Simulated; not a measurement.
# InGaAs2: a In vacancy

Aim: put a In vacancy into a supercell of InGaAs2, relax it, and see where its spin, its levels and any extra charge sit.

Program: an electronic-structure code. Level of theory: DFT PBE, scalar-relativistic, plane waves, PAW. These are calculated values, not measurements.

## 1. The starting structure

It takes space group P-4m2 (No. 115, tetragonal). Conventional cell: a = 4.225 Å, b = 4.225 Å, c = 5.962 Å, α = 90.00°, β = 90.00°, γ = 90.00°. In (site symmetry -4m2) has 4 As at 2.65 Å as nearest neighbours. Ga (site symmetry -4m2) is surrounded by 4 As at 2.52 Å. Around As (site symmetry 2mm) lie 2 Ga at 2.52 Å and 2 In at 2.65 Å.

Structure file:

```xyz
64
Lattice="-8.4500 -8.4500 0.0000 8.4500 -8.4500 0.0000 0.0000 8.4500 11.9243" Properties=species:S:1:pos:R:3 pbc="T T T"
In   -4.2250   -4.2250    2.9811
In   -4.2250   -4.2250    8.9432
In   -4.2250    0.0000    8.9432
In   -4.2250   -8.4500    2.9811
In    0.0000   -4.2250    8.9432
In    0.0000  -12.6750    2.9811
In    0.0000    0.0000    2.9811
In    0.0000    0.0000    8.9432
In    0.0000   -8.4500    2.9811
In    0.0000   -8.4500    8.9432
In    0.0000    4.2250    8.9432
In    0.0000   -4.2250    2.9811
In    4.2250    0.0000    8.9432
In    4.2250   -8.4500    2.9811
In    4.2250   -4.2250    2.9811
In    4.2250   -4.2250    8.9432
Ga   -6.3375   -6.3375    0.0000
Ga    2.1125    2.1125    5.9621
Ga   -6.3375   -2.1125    5.9621
Ga    2.1125   -2.1125    0.0000
Ga   -2.1125   -6.3375    5.9621
Ga    6.3375   -6.3375    0.0000
Ga   -2.1125   -2.1125    0.0000
Ga   -2.1125   -2.1125    5.9621
Ga   -2.1125  -10.5625    0.0000
Ga    6.3375   -2.1125    5.9621
Ga   -2.1125    2.1125    5.9621
Ga   -2.1125   -6.3375    0.0000
Ga    2.1125   -2.1125    5.9621
Ga    2.1125  -10.5625    0.0000
Ga    2.1125   -6.3375    0.0000
Ga    2.1125   -6.3375    5.9621
As   -6.3375   -4.2250    4.5818
As   -6.3375    0.0000   10.5439
As   -2.1125   -4.2250    4.5818
As   -2.1125   -4.2250   10.5439
As   -2.1125    0.0000    4.5818
As   -2.1125    0.0000   10.5439
As   -2.1125   -8.4500    4.5818
As   -2.1125    4.2250   10.5439
As    2.1125   -4.2250   10.5439
As    2.1125    0.0000    4.5818
As    2.1125    0.0000   10.5439
As    2.1125   -8.4500    4.5818
As    2.1125    4.2250   10.5439
As    2.1125   -4.2250    4.5818
As    6.3375    0.0000   10.5439
As    6.3375   -4.2250    4.5818
As   -4.2250   -6.3375    7.3425
As   -4.2250   -2.1125    7.3425
As   -4.2250  -10.5625    1.3804
As   -4.2250   -6.3375    1.3804
As    0.0000  -14.7875    1.3804
As    0.0000   -2.1125    7.3425
As    0.0000  -10.5625    1.3804
As    0.0000  -10.5625    7.3425
As    0.0000    2.1125    7.3425
As    0.0000   -6.3375    1.3804
As    0.0000   -6.3375    7.3425
As    0.0000   -2.1125    1.3804
As    4.2250  -10.5625    1.3804
As    4.2250   -6.3375    1.3804
As    4.2250   -6.3375    7.3425
As    4.2250   -2.1125    7.3425
```

The runs take a perfect supercell of 64 atoms; the defect goes to fractional position (0.625, 0.125, 0.250).

## 2. The perfect supercell

File input.yaml:

```yaml
crystal:
  lattice:
    - [-8.450002, -8.450002, 0.0]
    - [8.450002, -8.450002, 0.0]
    - [0.0, 8.450002, 11.924296]
  atoms:
    - { symbol: In, position: [0.625, 0.125, 0.25] }
    - { symbol: In, position: [0.875, 0.375, 0.75] }
    - { symbol: In, position: [0.625, 0.125, 0.75] }
    - { symbol: In, position: [0.875, 0.375, 0.25] }
    - { symbol: In, position: [0.625, 0.625, 0.75] }
    - { symbol: In, position: [0.875, 0.875, 0.25] }
    - { symbol: In, position: [0.125, 0.125, 0.25] }
    - { symbol: In, position: [0.375, 0.375, 0.75] }
    - { symbol: In, position: [0.625, 0.625, 0.25] }
    - { symbol: In, position: [0.875, 0.875, 0.75] }
    - { symbol: In, position: [0.125, 0.125, 0.75] }
    - { symbol: In, position: [0.375, 0.375, 0.25] }
    - { symbol: In, position: [0.125, 0.625, 0.75] }
    - { symbol: In, position: [0.375, 0.875, 0.25] }
    - { symbol: In, position: [0.125, 0.625, 0.25] }
    - { symbol: In, position: [0.375, 0.875, 0.75] }
    - { symbol: Ga, position: [0.75, 0.0, 0.0] }
    - { symbol: Ga, position: [0.0, 0.25, 0.5] }
    - { symbol: Ga, position: [0.75, 0.0, 0.5] }
    - { symbol: Ga, position: [0.0, 0.25, 0.0] }
    - { symbol: Ga, position: [0.75, 0.5, 0.5] }
    - { symbol: Ga, position: [0.0, 0.75, 0.0] }
    - { symbol: Ga, position: [0.25, 0.0, 0.0] }
    - { symbol: Ga, position: [0.5, 0.25, 0.5] }
    - { symbol: Ga, position: [0.75, 0.5, 0.0] }
    - { symbol: Ga, position: [0.0, 0.75, 0.5] }
    - { symbol: Ga, position: [0.25, 0.0, 0.5] }
    - { symbol: Ga, position: [0.5, 0.25, 0.0] }
    - { symbol: Ga, position: [0.25, 0.5, 0.5] }
    - { symbol: Ga, position: [0.5, 0.75, 0.0] }
    - { symbol: Ga, position: [0.25, 0.5, 0.0] }
    - { symbol: Ga, position: [0.5, 0.75, 0.5] }
    - { symbol: As, position: [0.817119, 0.067119, 0.384238] }
    - { symbol: As, position: [0.817119, 0.067119, 0.884238] }
    - { symbol: As, position: [0.567119, 0.317119, 0.384238] }
    - { symbol: As, position: [0.817119, 0.567119, 0.884238] }
    - { symbol: As, position: [0.317119, 0.067119, 0.384238] }
    - { symbol: As, position: [0.567119, 0.317119, 0.884238] }
    - { symbol: As, position: [0.817119, 0.567119, 0.384238] }
    - { symbol: As, position: [0.317119, 0.067119, 0.884238] }
    - { symbol: As, position: [0.567119, 0.817119, 0.884238] }
    - { symbol: As, position: [0.067119, 0.317119, 0.384238] }
    - { symbol: As, position: [0.317119, 0.567119, 0.884238] }
    - { symbol: As, position: [0.567119, 0.817119, 0.384238] }
    - { symbol: As, position: [0.067119, 0.317119, 0.884238] }
    - { symbol: As, position: [0.317119, 0.567119, 0.384238] }
    - { symbol: As, position: [0.067119, 0.817119, 0.884238] }
    - { symbol: As, position: [0.067119, 0.817119, 0.384238] }
    - { symbol: As, position: [0.932881, 0.432881, 0.615762] }
    - { symbol: As, position: [0.682881, 0.182881, 0.615762] }
    - { symbol: As, position: [0.932881, 0.432881, 0.115762] }
    - { symbol: As, position: [0.682881, 0.182881, 0.115762] }
    - { symbol: As, position: [0.932881, 0.932881, 0.115762] }
    - { symbol: As, position: [0.432881, 0.432881, 0.615762] }
    - { symbol: As, position: [0.682881, 0.682881, 0.115762] }
    - { symbol: As, position: [0.932881, 0.932881, 0.615762] }
    - { symbol: As, position: [0.182881, 0.182881, 0.615762] }
    - { symbol: As, position: [0.432881, 0.432881, 0.115762] }
    - { symbol: As, position: [0.682881, 0.682881, 0.615762] }
    - { symbol: As, position: [0.182881, 0.182881, 0.115762] }
    - { symbol: As, position: [0.432881, 0.932881, 0.115762] }
    - { symbol: As, position: [0.182881, 0.682881, 0.115762] }
    - { symbol: As, position: [0.432881, 0.932881, 0.615762] }
    - { symbol: As, position: [0.182881, 0.682881, 0.615762] }
basis:
  ecutwfc: 420
  fft_grid_basis: typed
kpoints:
  mp_grid: { grid: [1, 1, 1] }
hamiltonian:
  xc: pbe
  pseudopotentials: { kind: paw }
scf:
  occupations: { method: gaussian, width: 0.05 }
output:
  forces: true
  stress: false
  eigenvalues: true
  bader: false
  write_density: true
  volumetric_format: npy
```

On the command line:

```bash
dft run input.yaml --threads 8 --pin off --max-ram 16384MiB --backend cpu --events-out ev --progress --plain --runs-dir out
```

Output (excerpt; [...] marks lines left out):

```text
Warning: RAYON_NUM_THREADS=8 ignored (pool sized by the plan → 8); use --threads N
[...]
Pseudopotentials: kind: paw
Pseudopotential: In, paw, valence charge 13, recommended cutoff 420 eV (normal), In.paw
Pseudopotential: Ga, paw, valence charge 13, recommended cutoff 420 eV (normal), Ga.paw
Pseudopotential: As, paw, valence charge 15, recommended cutoff 420 eV (normal), As.paw
Functional definition: PBE
[...]
Crystal: 64 atoms, lattice volume = 1702.850 Å³
Basis set: ecut = 420 eV, 33395 PW (Γ), exchange–correlation on 160×160×200 points (8 copies of the dense FFT grid, shifted against one another)
Bands: 538, of which v1, the nominal top of the filled ones, is band 448 counted from 1 (447 counted from 0)
[...]
SCF converged after 8 iterations
Free energy (F): -305504.774529 eV
[...]
E sigma→0 (E₀):  -305504.745475 eV
Entropy (-TS):   -0.058109 eV (-0.908 meV/atom)
Fermi energy:    7.280757 eV
[...]
--- Forces (eV/Å), atoms counted from 1 ---
  atom   1  In     0.00000000    -0.00000000    -0.00000000
  atom   2  In    -0.00000000    -0.00000000     0.00000000
  atom   3  In    -0.00000000     0.00000000     0.00000000
  atom   4  In     0.00000000     0.00000000     0.00000000
  atom   5  In     0.00000000    -0.00000000     0.00000000
  atom   6  In    -0.00000000    -0.00000000     0.00000000
  atom   7  In    -0.00000000    -0.00000000     0.00000000
  atom   8  In     0.00000000     0.00000000     0.00000000
[...]
--- Band table (eV) ---
[...]
```

It took 12 s on 8 threads of Arm Neoverse V2, shared host; peak memory 2.6 GiB.

## 3. Relaxing the defect cell


input.yaml: that of step 2 with these lines changed.

```diff
@@ -6,3 +6,2 @@
   atoms:
-    - { symbol: In, position: [0.625, 0.125, 0.25] }
     - { symbol: In, position: [0.875, 0.375, 0.75] }
@@ -38,5 +37,5 @@
     - { symbol: Ga, position: [0.5, 0.75, 0.5] }
-    - { symbol: As, position: [0.817119, 0.067119, 0.384238] }
+    - { symbol: As, position: [0.8200242948, 0.0678745758, 0.3869914163], spin: 0.5 }
     - { symbol: As, position: [0.817119, 0.067119, 0.884238] }
-    - { symbol: As, position: [0.567119, 0.317119, 0.384238] }
+    - { symbol: As, position: [0.5646995542, 0.3102563359, 0.3818985362], spin: 0.5 }
     - { symbol: As, position: [0.817119, 0.567119, 0.884238] }
@@ -57,3 +56,3 @@
     - { symbol: As, position: [0.932881, 0.432881, 0.115762] }
-    - { symbol: As, position: [0.682881, 0.182881, 0.115762] }
+    - { symbol: As, position: [0.6787248465, 0.1773959238, 0.1119257407], spin: 0.5 }
     - { symbol: As, position: [0.932881, 0.932881, 0.115762] }
@@ -66,3 +65,3 @@
     - { symbol: As, position: [0.182881, 0.182881, 0.115762] }
-    - { symbol: As, position: [0.432881, 0.932881, 0.115762] }
+    - { symbol: As, position: [0.4312445315, 0.938400792, 0.1225307879], spin: 0.5 }
     - { symbol: As, position: [0.182881, 0.682881, 0.115762] }
@@ -70,2 +69,4 @@
     - { symbol: As, position: [0.182881, 0.682881, 0.615762] }
+magnetization:
+  spin_polarized: true
 basis:
@@ -83,5 +84,10 @@
   stress: false
-  eigenvalues: true
+  eigenvalues: false
   bader: false
-  write_density: true
+  write_density: false
   volumetric_format: npy
+  populations: true
+relax:
+  adjacent_minimum: "off"
+  max_steps: 30
+  f_tol: 0.05
```

On the command line:

```bash
dft run input.yaml --threads 8 --pin off --max-ram 16384MiB --backend cpu --events-out ev --progress --plain --runs-dir out
```

Output (excerpt; [...] marks lines left out):

```text
settings of this run that can trade accuracy for cost: output.eigenvalues: false. Do not mix this run's numbers with those of runs without the same settings; the input reference describes each key
Warning: RAYON_NUM_THREADS=8 ignored (pool sized by the plan → 8); use --threads N
[...]
Pseudopotentials: kind: paw
Pseudopotential: In, paw, valence charge 13, recommended cutoff 420 eV (normal), In.paw
Pseudopotential: Ga, paw, valence charge 13, recommended cutoff 420 eV (normal), Ga.paw
Pseudopotential: As, paw, valence charge 15, recommended cutoff 420 eV (normal), As.paw
[...]
WARN: the starting moments were not kept: the SCF closed with an absolute magnetisation of 9.5e-3 μB, where they sum to 2 μB in size (4 sites). That is at most 0.1 of that sum. Measured as dr2_m measures the in/out step, that magnetisation stands 9.1e-7 eV from none, at or under the [...]
    50     As     15.0912     0.0001
    51     As     15.1280     0.0000
    52     As     15.1099     0.0000
    53     As     15.1279     0.0000
    54     As     15.1095     0.0000
    55     As     15.1095     0.0000
    56     As     15.1279     0.0000
    57     As     15.1099     0.0000
    58     As     15.1279     0.0000
    59     As     15.0907     0.0001
    60     As     15.1042     0.0000
    61     As     15.1189     0.0000
    62     As     15.1188     0.0000
  spilling = 0.001394 (of n_electrons = 883.000000)
settings of this run that can trade accuracy for cost: output.eigenvalues: false. Do not mix this run's numbers with those of runs without the same settings; the input reference describes each key
```

It took 2.8 min on 8 threads of Arm Neoverse V2, shared host; peak memory 4.5 GiB.

| step | energy from step 1 (eV) | largest force component (eV/Å) |
| --- | --- | --- |
| 1 | 0.000 | 0.639 |
| 2 | -0.267 | 0.386 |
| 3 | -0.348 | 0.089 |
| 4 | -0.358 | 0.032 |

(Part 1 of 3 ends here.)
